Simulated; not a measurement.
**Al4Co3Ru: one candidate of a structure search**

Aim: relax a trial structure of Al4Co3Ru and see where it ends.

Computed with an electronic-structure code (DFT PBE, scalar-relativistic, plane waves, PAW, unless a step's input says otherwise).

## (1) The structure to begin with

Symmetry: P4/mmm, No. 123, tetragonal system. The conventional cell has a = 5.986 Å, b = 5.986 Å, c = 2.993 Å, α = 90.00°, β = 90.00°, γ = 90.00°. Al (site symmetry m2m) is surrounded by 6 Co at 2.59 Å and 2 Ru at 2.59 Å. Around Co (site symmetry mmm) lie 8 Al at 2.59 Å. Around Co (site symmetry 4/mmm) lie 8 Al at 2.59 Å. Ru (site symmetry 4/mmm) is surrounded by 8 Al at 2.59 Å.

Structure file:

```xyz
8
Lattice="5.9859 0.0000 0.0000 0.0000 5.9859 0.0000 0.0000 0.0000 2.9929" Properties=species:S:1:pos:R:3 pbc="T T T"
Al    1.4965    4.4894    0.0000
Al    1.4965    1.4965    0.0000
Al    4.4894    4.4894    0.0000
Al    4.4894    1.4965    0.0000
Co    2.9929    0.0000    1.4965
Co    0.0000    0.0000    1.4965
Co    0.0000    2.9929    1.4965
Ru    2.9929    2.9929    1.4965
```

The start is an ordering of an alloy on its end members' structure types: elements ordered on the sites of the AlRu type, Ru/Co on Ru (P4/mmm, No. 123).

## (2) A first look at the guess

input.yaml

```yaml
crystal:
  lattice:
    - [5.98589217, 0.0, 0.0]
    - [0.0, 5.98589217, 0.0]
    - [0.0, 0.0, 2.99294608]
  atoms:
    - { symbol: Al, position: [0.25, 0.75, 0.0] }
    - { symbol: Al, position: [0.25, 0.25, 0.0] }
    - { symbol: Al, position: [0.75, 0.75, 0.0] }
    - { symbol: Al, position: [0.75, 0.25, 0.0] }
    - { symbol: Co, position: [0.5, 0.0, 0.5], spin: 3.0 }
    - { symbol: Co, position: [0.0, 0.0, 0.5], spin: 3.0 }
    - { symbol: Co, position: [0.0, 0.5, 0.5], spin: 3.0 }
    - { symbol: Ru, position: [0.5, 0.5, 0.5] }
basis:
  ecutwfc: 420
kpoints:
  mp_grid: { grid: [4, 4, 6] }
hamiltonian:
  xc: pbe
scf:
  occupations: { method: gaussian, width: 0.1 }
  lower_state_search: "off"
output:
  forces: true
  stress: true
  eigenvalues: true
  populations: true
magnetization:
  spin_polarized: true
```

Launch:

```console
$ dft run input.yaml --threads 1 --pin off --max-ram 2560MiB --backend cpu --events-out ev --progress --plain --runs-dir out
```

Log, cut to the lines that bear on the results:

```text
[...]
SCF converged after 33 iterations
Magnetization: 0.0693 μB (39.5346 up, 39.4654 down)
Absolute magnetization: 0.2442 μB (∫|ρ↑−ρ↓|, with the PAW one-centre terms)
Spin contamination: 0.0166 ħ² per cell (⟨S²⟩ above its minimum at these occupations)
[...]
Free energy (F): -23411.547099 eV
[...]
E sigma→0 (E₀):  -23411.542118 eV
Entropy (-TS):   -0.009961 eV (-1.245 meV/atom)
Fermi energy:    12.969833 eV
[...]
--- Forces (eV/Å), atoms counted from 1 ---
  atom   1  Al    -0.07469112     0.07469112     0.00000000
  atom   2  Al    -0.07469112    -0.07469112     0.00000000
  atom   3  Al     0.07469112     0.07469112     0.00000000
[...]
  atom   7  Co     0.00000000     0.00000000     0.00000000
  atom   8  Ru    -0.00000000    -0.00000000     0.00000000
[...]
--- Stress (GPa, compression-positive) ---
      -14.830376       0.000000       0.000000
        0.000000     -14.830376       0.000000
        0.000000       0.000000     -13.442342
  P = ⅓ Tr σ = -14.3677 GPa (-143.677 kbar)
--- Band table (eV; the first three rows and the last of 48) ---
[...]
--- Löwdin populations: 8 sites ---
  site symbol       q [e]    m [muB]
     0     Al      3.1419    -0.0051
     1     Al      3.1419    -0.0051
     2     Al      3.1419    -0.0051
     3     Al      3.1419    -0.0051
     4     Co     16.5639    -0.0207
     5     Co     16.5741     0.1454
     6     Co     16.5639    -0.0207
     7     Ru     16.1177    -0.0077
  spilling = 0.007758 (of n_electrons = 79.000000)
```

It took 69 s on 1 thread of Intel Xeon Platinum 8259CL at 2.50GHz (Skylake/Cascade Lake), shared host; peak memory 0.58 GiB.

Per atom:

```
atom  moment in the atom's sphere (μB)  Löwdin electrons
 Al1                              0.00              3.14
 Al2                              0.00              3.14
 Al3                              0.00              3.14
 Al4                              0.00              3.14
 Co5                             -0.02             16.56
 Co6                              0.15             16.57
 Co7                             -0.02             16.56
 Ru8                             -0.01             16.12
```

The Löwdin counts miss 0.61 of the 79 electrons, which the atomic orbitals do not span, so they are no charges.

The probe gives pressure -14.4 GPa, largest force 0.11 eV/Å, gap on this mesh none (metal). A guess like this is first relaxed loosely on the coarse mesh.

(Part 1 of 3 ends here.)
